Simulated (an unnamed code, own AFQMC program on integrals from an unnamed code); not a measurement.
# AlGeH5 (singlet): AFQMC on the coupled-cluster ladder at distance Ge1–Al2 = 4.650 Å, 6-31G

Aim: compute AlGeH5 (singlet) with auxiliary-field quantum Monte Carlo on the same integrals as coupled cluster, and set the energies side by side.

Method: 6-31G, frozen cores; program: unnamed code, Gaussian basis, and an in-house AFQMC program on its integrals; all values are calculated.

To be run: PBE (unrestricted); r2SCAN (unrestricted); PBE0 (unrestricted); B3LYP (unrestricted); wB97M-V (unrestricted); B2PLYP (unrestricted); CCSD(T) on RHF; CCSDT(Q) on RHF; Phaseless AFQMC, CISD trial on RHF; UHF; CCSD(T) on UHF; CCSDT(Q) on UHF; Phaseless AFQMC, CISD trial on UHF; Phaseless AFQMC, single-determinant trial on UHF.

3 further runs of the same task are left out: 3 that didn't finish.

## Step 1: The geometry

The geometry derives from a PBE0/def2-TZVP stationary point (not a proven minimum). One bond is set to the value named and the two fragments are kept rigid. No spin-orbit coupling is included. The filled d shell of Ge may be among the frozen orbitals whatever the setting's name suggests; the logs give the count.

7 atoms, charge 0, spin multiplicity 1.

Atoms are counted from 1 here; the program's logs count them from 0.

Bond lengths: Ge1–H3 1.541 Å, Ge1–H4 1.543 Å, Ge1–H5 1.543 Å, Al2–H6 1.588 Å, Al2–H7 1.588 Å. Angles: H3–Ge1–H4 106.9°, H3–Ge1–H5 106.9°, H4–Ge1–H5 106.0°, H6–Al2–H7 119.3°.

## Step 2: PBE (unrestricted)

Contents of in.yaml:

```yaml
crystal:
  periodic: [false, false, false]
  atoms:
    - {symbol: Ge, position_ang: [0.000000, 0.000868, 1.286958]}
    - {symbol: Al, position_ang: [0.000000, 0.001105, -3.363042]}
    - {symbol: H, position_ang: [0.000000, 1.408994, 1.911892]}
    - {symbol: H, position_ang: [1.232737, -0.738782, 1.848029]}
    - {symbol: H, position_ang: [-1.232737, -0.738782, 1.848029]}
    - {symbol: H, position_ang: [0.000000, 1.358255, -4.187071]}
    - {symbol: H, position_ang: [0.000000, -1.381834, -4.143800]}
basis:
  gaussian: {orbitals: 6-31G}
magnetization: {spin_polarized: true, initial_magnetization: 0}
hamiltonian: {xc: {name: PBE}}
output: {orbitals: {seedname: orbitals}}
```

On the command line:

```bash
$ dft run in.yaml --threads 1 --pin off --events-out ev --progress --plain --max-ram 1382MiB
```

Standard output:

```text
Functional definition: PBE
  name "PBE"
  cite "Perdew, Burke & Ernzerhof, Phys. Rev. Lett. 77, 3865 (1996) doi:10.1103/PhysRevLett.77.3865"
  parent pbe
  parameter kappa = 0.804
  parameter beta = 0.06672455060314922
  exchange = pbe_x(kappa = kappa, mu = beta*pi^2/3)
  correlation = pbe_c(beta = beta)
548 factors; integrals over basis functions are off by at most 4.4e-4 eV
mean field evaluation 1: about -63164.9965 eV, gradient 1.5e1 eV
mean field evaluation 2: about -63100.1368 eV, gradient 4.0e1 eV
mean field evaluation 4: about -63167.6571 eV, gradient 1.0e1 eV
mean field evaluation 8: about -63169.5924 eV, gradient 7.3e-1 eV
mean field evaluation 16: about -63169.5922 eV, gradient 1.5e-4 eV
mean field evaluation 32: about -63169.7060 eV, gradient 7.9e-5 eV
mean field evaluation 64: about -63168.4297 eV, gradient 3.7e0 eV
mean field evaluation 96: about -63169.4206 eV, gradient 1.9e0 eV
mean field -63169.70597383 eV, -2321.4438765738 hartree, gradient 1.3e-5 eV, S^2 0.629413; 6 other end points of the search recorded, 0 dependent functions left out
reference -63169.70603124 eV, -2321.4438786833 hartree; 25, 25 occupied and 27, 27 virtual orbitals, 548 factors
Total energy: -63169.70603124 eV, -2321.4438786833 hartree
```

Run time: 6.5 s. Hardware: 1 thread of Arm Neoverse V2, shared host.

From the report: ⟨S²⟩ of the determinant 0.629 (pure singlet: 0.00). The determinant is far from a pure spin state, so its energy mixes those of several spin states (harmless only where they are near-degenerate, as at dissociation).

## Step 3: r2SCAN (unrestricted)

in.yaml: that of step 2 with these lines changed.

```diff
@@ -13,3 +13,2 @@
 magnetization: {spin_polarized: true, initial_magnetization: 0}
-hamiltonian: {xc: {name: PBE}}
-output: {orbitals: {seedname: orbitals}}
+hamiltonian: {xc: {name: r2SCAN}}
```

Same command.

Standard output, cut to the lines that bear on the results:

```text
Functional definition: r2SCAN
  name "r2SCAN"
  cite "Furness, Kaplan, Ning, Perdew & Sun, J. Phys. Chem. Lett. 11, 8208 (2020) doi:10.1021/acs.jpclett.0c02405"
  cite "Furness, Kaplan, Ning, Perdew & Sun, J. Phys. Chem. Lett. 11, 9248 (2020) doi:10.1021/acs.jpclett.0c03077"
  parent r2scan
[...]
548 factors; integrals over basis functions are off by at most 4.4e-4 eV
[...]
mean field -63181.12556969 eV, -2321.8635389809 hartree, gradient 2.1e-5 eV, S^2 0.808185; 3 other end points of the search recorded, 0 dependent functions left out
reference -63181.12559168 eV, -2321.8635397893 hartree; 25, 25 occupied and 27, 27 virtual orbitals, 548 factors
Total energy: -63181.12559168 eV, -2321.8635397893 hartree
```

It took 9.5 s on 1 thread of Arm Neoverse V2, shared host.

From the report: ⟨S²⟩ of the determinant 0.808 (pure singlet: 0.00). The determinant is far from a pure spin state, so its energy mixes those of several spin states (harmless only where they are near-degenerate, as at dissociation).

## Step 4: PBE0 (unrestricted)

in.yaml: that of step 3 with these lines changed.

```diff
@@ -13,2 +13,3 @@
 magnetization: {spin_polarized: true, initial_magnetization: 0}
-hamiltonian: {xc: {name: r2SCAN}}
+hamiltonian: {xc: {name: PBE0}}
+output: {orbitals: {seedname: orbitals}}
```

The command is unchanged.

Standard output, cut to the lines that bear on the results:

```text
Functional definition: PBE0
  name "PBE0"
  cite "Adamo & Barone, J. Chem. Phys. 110, 6158 (1999) doi:10.1063/1.478522"
  cite "Perdew, Burke & Ernzerhof, Phys. Rev. Lett. 77, 3865 (1996) doi:10.1103/PhysRevLett.77.3865"
  parent pbe
[...]
548 factors; integrals over basis functions are off by at most 4.4e-4 eV
[...]
mean field -63172.07496633 eV, -2321.5309354424 hartree, gradient 2.7e-5 eV, S^2 0.821843; 3 other end points of the search recorded, 0 dependent functions left out
reference -63172.07500960 eV, -2321.5309370323 hartree; 25, 25 occupied and 27, 27 virtual orbitals, 548 factors
Total energy: -63172.07500960 eV, -2321.5309370323 hartree
```

Run time: 5.5 s. Hardware: 1 thread of Arm Neoverse V2, shared host.

From the report: ⟨S²⟩ of the determinant 0.822 (pure singlet: 0.00). The determinant is far from a pure spin state, so its energy mixes those of several spin states (harmless only where they are near-degenerate, as at dissociation).

## Step 5: B3LYP (unrestricted)

in.yaml: that of step 4 with these lines changed.

```diff
@@ -13,3 +13,2 @@
 magnetization: {spin_polarized: true, initial_magnetization: 0}
-hamiltonian: {xc: {name: PBE0}}
-output: {orbitals: {seedname: orbitals}}
+hamiltonian: {xc: {name: B3LYP}}
```

Same command.

Standard output, cut to the lines that bear on the results:

```text
Functional definition: B3LYP
  name "B3LYP"
  cite "Stephens, Devlin, Chabalowski & Frisch, J. Phys. Chem. 98, 11623 (1994) doi:10.1021/j100096a001"
  cite "Becke, Phys. Rev. A 38, 3098 (1988) doi:10.1103/PhysRevA.38.3098"
  cite "Lee, Yang & Parr, Phys. Rev. B 37, 785 (1988) doi:10.1103/PhysRevB.37.785"
  cite "Vosko, Wilk & Nusair, Can. J. Phys. 58, 1200 (1980) doi:10.1139/p80-159"
[...]
548 factors; integrals over basis functions are off by at most 4.4e-4 eV
[...]
mean field -63184.64627782 eV, -2321.9929226184 hartree, gradient 7.5e-6 eV, S^2 0.760199; 3 other end points of the search recorded, 0 dependent functions left out
reference -63184.64658485 eV, -2321.9929339016 hartree; 25, 25 occupied and 27, 27 virtual orbitals, 548 factors
Total energy: -63184.64658485 eV, -2321.9929339016 hartree
```

Run time: 6.5 s. Hardware: 1 thread of Arm Neoverse V2, shared host.

From the report: ⟨S²⟩ of the determinant 0.760 (pure singlet: 0.00). The determinant is far from a pure spin state, so its energy mixes those of several spin states (harmless only where they are near-degenerate, as at dissociation).

## Step 6: wB97M-V (unrestricted)

in.yaml: that of step 5 with these lines changed.

```diff
@@ -13,2 +13,3 @@
 magnetization: {spin_polarized: true, initial_magnetization: 0}
-hamiltonian: {xc: {name: B3LYP}}
+hamiltonian: {xc: {name: wB97M-V}}
+output: {orbitals: {seedname: orbitals}}
```

The command is unchanged.

Standard output, cut to the lines that bear on the results:

```text
Functional definition: wB97M-V
  name "wB97M-V"
  cite "Mardirossian & Head-Gordon, J. Chem. Phys. 144, 214110 (2016) doi:10.1063/1.4952647"
  cite "Becke, J. Chem. Phys. 107, 8554 (1997) doi:10.1063/1.475007"
  cite "Vydrov & Van Voorhis, J. Chem. Phys. 133, 244103 (2010) doi:10.1063/1.3521275"
  # Of w^i u^j: cxij and so on, Table III.
[...]
  gx(w, u) = 1 - cx + cx01*u + cx10*w
  gss(w, u) = css00 + css04*u^4 + css10*w + css20*w^2 + css43*w^4*u^3
  gos(w, u) = cos00 + cos10*w + (cos20 + cos21*u)*w^2 + (cos60 + cos61*u)*w^6
[...]
      + integral(e_c_pw_mod_opposite_spin*gos(b97_w_opposite, b97_u_opposite)) + vv10(b, c)
548 factors; integrals over basis functions are off by at most 4.4e-4 eV
198 factors; integrals over basis functions are off by at most 5.9e-6 eV
[...]
mean field -63178.17183834 eV, -2321.7549913561 hartree, gradient 2.0e-5 eV, S^2 0.864544; 3 other end points of the search recorded, 0 dependent functions left out
reference -63178.17190147 eV, -2321.7549936762 hartree; 25, 25 occupied and 27, 27 virtual orbitals, 548 factors
Total energy: -63178.17190147 eV, -2321.7549936762 hartree
```

It took 25 s on 1 thread of Arm Neoverse V2, shared host; peak memory 0.29 GiB.

From the report: ⟨S²⟩ of the determinant 0.865 (pure singlet: 0.00). The determinant is far from a pure spin state, so its energy mixes those of several spin states (harmless only where they are near-degenerate, as at dissociation).

## Step 7: B2PLYP (unrestricted)

in.yaml: that of step 6 with these lines changed.

```diff
@@ -13,3 +13,3 @@
 magnetization: {spin_polarized: true, initial_magnetization: 0}
-hamiltonian: {xc: {name: wB97M-V}}
-output: {orbitals: {seedname: orbitals}}
+hamiltonian: {xc: {name: B2PLYP}}
+correlation: {electrons: outside_noble_gas}
```

Same command.

Standard output, cut to the lines that bear on the results:

```text
Functional definition: B2PLYP
  name "B2PLYP"
  cite "Grimme, J. Chem. Phys. 124, 034108 (2006) doi:10.1063/1.2148954"
  cite "Becke, Phys. Rev. A 38, 3098 (1988) doi:10.1103/PhysRevA.38.3098"
  cite "Lee, Yang & Parr, Phys. Rev. B 37, 785 (1988) doi:10.1103/PhysRevB.37.785"
[...]
548 factors; integrals over basis functions are off by at most 4.4e-4 eV
[...]
mean field -63166.12255979 eV, -2321.3121885367 hartree, gradient 3.2e-6 eV, S^2 0.892961; 5 other end points of the search recorded, 0 dependent functions left out
19 core orbitals not correlated: weight in the atoms' cores, before any rotation towards them, 0.997 or more for the frozen orbitals, at most 0.001 for the correlated occupied ones
reference -63166.12275259 eV, -2321.3121956220 hartree; 6, 6 occupied and 27, 27 virtual orbitals, 548 factors
second order -2.84774800 eV of doubles, -0.00000000 eV of singles
Total energy: -63166.89164455 eV, -2321.3404518804 hartree
```

Wall time 6.5 s (1 thread of Arm Neoverse V2, shared host).

From the report: ⟨S²⟩ of the determinant 0.893 (pure singlet: 0.00). The determinant is far from a pure spin state, so its energy mixes those of several spin states (harmless only where they are near-degenerate, as at dissociation).

## Step 8: CCSD(T) on RHF

in.yaml: that of step 7 with these lines changed.

```diff
@@ -12,4 +12,3 @@
   gaussian: {orbitals: 6-31G}
-magnetization: {spin_polarized: true, initial_magnetization: 0}
-hamiltonian: {xc: {name: B2PLYP}}
-correlation: {electrons: outside_noble_gas}
+magnetization: {spin_polarized: false}
+correlation: {method: ccsd_t, electrons: outside_noble_gas, hamiltonian_folder: ham}
```

Same command.

Standard output, cut to the lines that bear on the results:

```text
Functional definition: HF
  name "HF"
  cite "Fock, Z. Phys. 61, 126 (1930) doi:10.1007/BF01340294"
  parent pbe
[...]
548 factors; integrals over basis functions are off by at most 4.4e-4 eV
[...]
mean field -63120.75292557 eV, -2319.6448852317 hartree, gradient 2.3e-6 eV, S^2 0.000000; 2 other end points of the search recorded, 0 dependent functions left out; unrestricted orbitals would lower it
[...]
determinant -63120.75292557 eV, -2319.6448852317 hartree, with singles and doubles -63125.24790441 eV, -2319.8100726571 hartree
determinant -63118.12885657 eV, -2319.5484524747 hartree, with singles and doubles -63123.42331598 eV, -2319.7430202692 hartree
determinant -63118.09124866 eV, -2319.5470704095 hartree, with singles and doubles -63122.16637095 eV, -2319.6968283912 hartree
[...]
unrestricted determinant -63122.24235327 eV, -2319.6996206900 hartree, S^2 0.9484
19 core orbitals not correlated: weight in the atoms' cores, before any rotation towards them, 0.998 or more for the frozen orbitals, at most 0.001 for the correlated occupied ones
reference -63120.75292557 eV, -2319.6448852317 hartree; 6, 6 occupied and 27, 27 virtual orbitals, 548 factors
second order -3.05262262 eV of doubles, -0.00000000 eV of singles
cycle   1  -3.66466794 eV  change   -8.9e-1 eV  update   1.3e-1
[...]
cycle  14  -4.51055312 eV  change    1.1e-6 eV  update   5.9e-7
perturbative correction -0.20693506 eV, -0.0076047231 hartree
WARN: these amplitudes may be one of several solutions (largest doubles amplitude 0.50, level shift 1.59 eV)
Total energy: -63125.47041374 eV, -2319.8182497245 hartree
```

Wall time 2.7 s (1 thread of Arm Neoverse V2, shared host).

From the report: correlation -4.7175 eV; T1 0.033; largest double amplitude 0.50. The report flags that the cluster equations may have other roots.

This run also writes the integrals to the folder ham.

## Step 9: CCSDT(Q) on RHF

in.yaml: that of step 8 with these lines changed.

```diff
@@ -13,2 +13,2 @@
 magnetization: {spin_polarized: false}
-correlation: {method: ccsd_t, electrons: outside_noble_gas, hamiltonian_folder: ham}
+correlation: {method: ccsdt_q, electrons: outside_noble_gas}
```

Same command.

Standard output, cut to the lines that bear on the results:

```text
Functional definition: HF
  name "HF"
  cite "Fock, Z. Phys. 61, 126 (1930) doi:10.1007/BF01340294"
  parent pbe
[...]
970 factors; integrals over basis functions are off by at most 8.3e-8 eV
[...]
mean field -63120.75321514 eV, -2319.6448958733 hartree, gradient 9.5e-6 eV, S^2 0.000000; 2 other end points of the search recorded, 0 dependent functions left out; unrestricted orbitals would lower it
determinant -63120.75321514 eV, -2319.6448958733 hartree, with singles and doubles -63125.24828595 eV, -2319.8100866786 hartree
determinant -63118.12919498 eV, -2319.5484649109 hartree, with singles and doubles -63123.42370530 eV, -2319.7430345764 hartree
determinant -63118.09157713 eV, -2319.5470824804 hartree, with singles and doubles -63122.16664076 eV, -2319.6968383065 hartree
[...]
unrestricted determinant -63122.24275339 eV, -2319.6996353944 hartree, S^2 0.9484
19 core orbitals not correlated: weight in the atoms' cores, before any rotation towards them, 0.998 or more for the frozen orbitals, at most 0.001 for the correlated occupied ones
reference -63120.75321514 eV, -2319.6448958733 hartree; 6, 6 occupied and 27, 27 virtual orbitals, 970 factors
second order -3.05276129 eV of doubles, -0.00000000 eV of singles
cycle   1  -3.66473562 eV  change   -8.9e-1 eV  update   1.4e-1
[...]
cycle  18  -4.75665689 eV  change   -1.1e-8 eV  update   1.5e-7
perturbative correction -0.01560207 eV, -0.0005733657 hartree
WARN: these amplitudes may be one of several solutions (largest doubles amplitude 0.58, level shift 1.59 eV)
Total energy: -63125.52547411 eV, -2319.8202731557 hartree
```

Run time: 9 s. Hardware: 1 thread of Arm Neoverse V2, shared host.

From the report: correlation -4.7723 eV; T1 0.036; largest double amplitude 0.58. The report flags that the cluster equations may have other roots.

## Step 10: Phaseless AFQMC, CISD trial on RHF

It reads the integrals that the CCSD(T) run on this determinant wrote.

On the command line:

```bash
$ afqmc ham --method phaseless --trial cisd --walkers 60 --populations 1 --least-time 40 --time-step 0.005 --steps-per-block 50 --equilibration-blocks 40 --max-blocks 300 --target-error 0.00084 --factor-cut 1e-05 --seed 5526 --release-times 0.24,0.51,0.99,1.62,2.4 --release-step 0.03 --release-every 4 --taylor-order 6
```

Standard output:

```text
orbitals 33  electrons 6 6  factors 245 of 548
reference energy -2319.64488523 Eh
CCSD correlation -0.16575974 Eh in 12 cycles, weight of the determinant in the CISD state 0.7232
energy of the start -2319.810645 Eh
 block  time / (1/Eh)  mean weight  energy / Eh
     1     0.250  0.9986  -2319.808000
     2     0.500  0.9996  -2319.807622
     3     0.750  1.0007  -2319.807942
     4     1.000  0.9994  -2319.808411
     5     1.250  0.9996  -2319.809831
     6     1.500  0.9997  -2319.813971
     7     1.750  0.9982  -2319.812847
     8     2.000  1.0005  -2319.813046
     9     2.250  0.9974  -2319.814726
    10     2.500  0.9989  -2319.815384
    11     2.750  0.9990  -2319.814168
    16     4.000  1.0007  -2319.816729
    21     5.250  0.9984  -2319.817618
    26     6.500  1.0002  -2319.816846
    31     7.750  0.9995  -2319.812579
    36     9.000  1.0001  -2319.816624
    41    10.250  0.9994  -2319.812478
    46    11.500  0.9991  -2319.811981
    51    12.750  1.0003  -2319.819169
    56    14.000  1.0015  -2319.817669
    61    15.250  0.9985  -2319.823334
    66    16.500  1.0000  -2319.814400
    71    17.750  0.9996  -2319.814134
    76    19.000  1.0009  -2319.823541
    81    20.250  1.0000  -2319.811721
    86    21.500  0.9989  -2319.814306
    91    22.750  0.9994  -2319.818209
    96    24.000  1.0007  -2319.816087
   101    25.250  1.0000  -2319.811037
   106    26.500  0.9994  -2319.814027
   111    27.750  0.9986  -2319.818170
   116    29.000  0.9998  -2319.819848
   121    30.250  0.9975  -2319.821529
   126    31.500  1.0014  -2319.812021
   131    32.750  1.0002  -2319.811759
   136    34.000  1.0010  -2319.822311
   141    35.250  1.0013  -2319.814481
   146    36.500  1.0001  -2319.818253
   151    37.750  1.0014  -2319.819977
   156    39.000  1.0001  -2319.816699
   161    40.250  0.9997  -2319.813765
   166    41.500  0.9994  -2319.819112
   171    42.750  1.0018  -2319.819389
   176    44.000  0.9984  -2319.816674
   181    45.250  0.9982  -2319.818343
   186    46.500  0.9994  -2319.809700
   191    47.750  1.0015  -2319.821633
   196    49.000  1.0014  -2319.815713
blocks merged  error / Eh  count
     1  0.000330  160
     2  0.000400  80
     4  0.000470  40
     8  0.000597  20
    16  0.000584  10
released: time / (1/Eh)  energy / Eh  error  mean overlap
  0.24  -2319.817094  0.000663  1.0088
  0.51  -2319.818000  0.000629  1.0020
  0.99  -2319.818728  0.000562  0.9887
  1.62  -2319.819059  0.000685  0.9775
  2.40  -2319.818811  0.000625  1.0143
energy -2319.816536 +/- 0.000597 Eh
```

Energy -63125.4238 ± 0.0162 eV. The run doesn't count as converged. Caveats: constraint bias not in the error; error not settled; other roots.

## Step 11: UHF

in.yaml: that of step 9 with these lines changed.

```diff
@@ -12,3 +12,4 @@
   gaussian: {orbitals: 6-31G}
-magnetization: {spin_polarized: false}
-correlation: {method: ccsdt_q, electrons: outside_noble_gas}
+magnetization: {spin_polarized: true, initial_magnetization: 0}
+hamiltonian: {xc: hf}
+output: {orbitals: {seedname: orbitals}}
```

On the command line:

```bash
$ dft run in.yaml --threads 1 --pin off --events-out ev --progress --plain --max-ram 1382MiB
```

Standard output:

```text
Functional definition: HF
  name "HF"
  cite "Fock, Z. Phys. 61, 126 (1930) doi:10.1007/BF01340294"
  parent pbe
  exchange = exact_x
  correlation = 0
548 factors; integrals over basis functions are off by at most 4.4e-4 eV
mean field evaluation 1: about -63118.9331 eV, gradient 8.9e0 eV
mean field evaluation 2: about -63118.9353 eV, gradient 8.9e0 eV
mean field evaluation 4: about -63120.7076 eV, gradient 1.7e0 eV
mean field evaluation 8: about -63120.7529 eV, gradient 2.0e-4 eV
mean field evaluation 16: about -63122.2447 eV, gradient 4.5e-3 eV
mean field evaluation 32: about -63122.1131 eV, gradient 1.9e0 eV
mean field -63122.24235327 eV, -2319.6996206901 hartree, gradient 2.6e-5 eV, S^2 0.948430; 2 other end points of the search recorded, 0 dependent functions left out
reference -63122.24235327 eV, -2319.6996206901 hartree; 25, 25 occupied and 27, 27 virtual orbitals, 548 factors
Total energy: -63122.24235327 eV, -2319.6996206901 hartree
```

Wall time 1.1 s (1 thread of Arm Neoverse V2, shared host).

From the report: ⟨S²⟩ of the determinant 0.948 (pure singlet: 0.00). The determinant is far from a pure spin state, so its energy mixes those of several spin states (harmless only where they are near-degenerate, as at dissociation).

(Continued in part 2 of 2.)
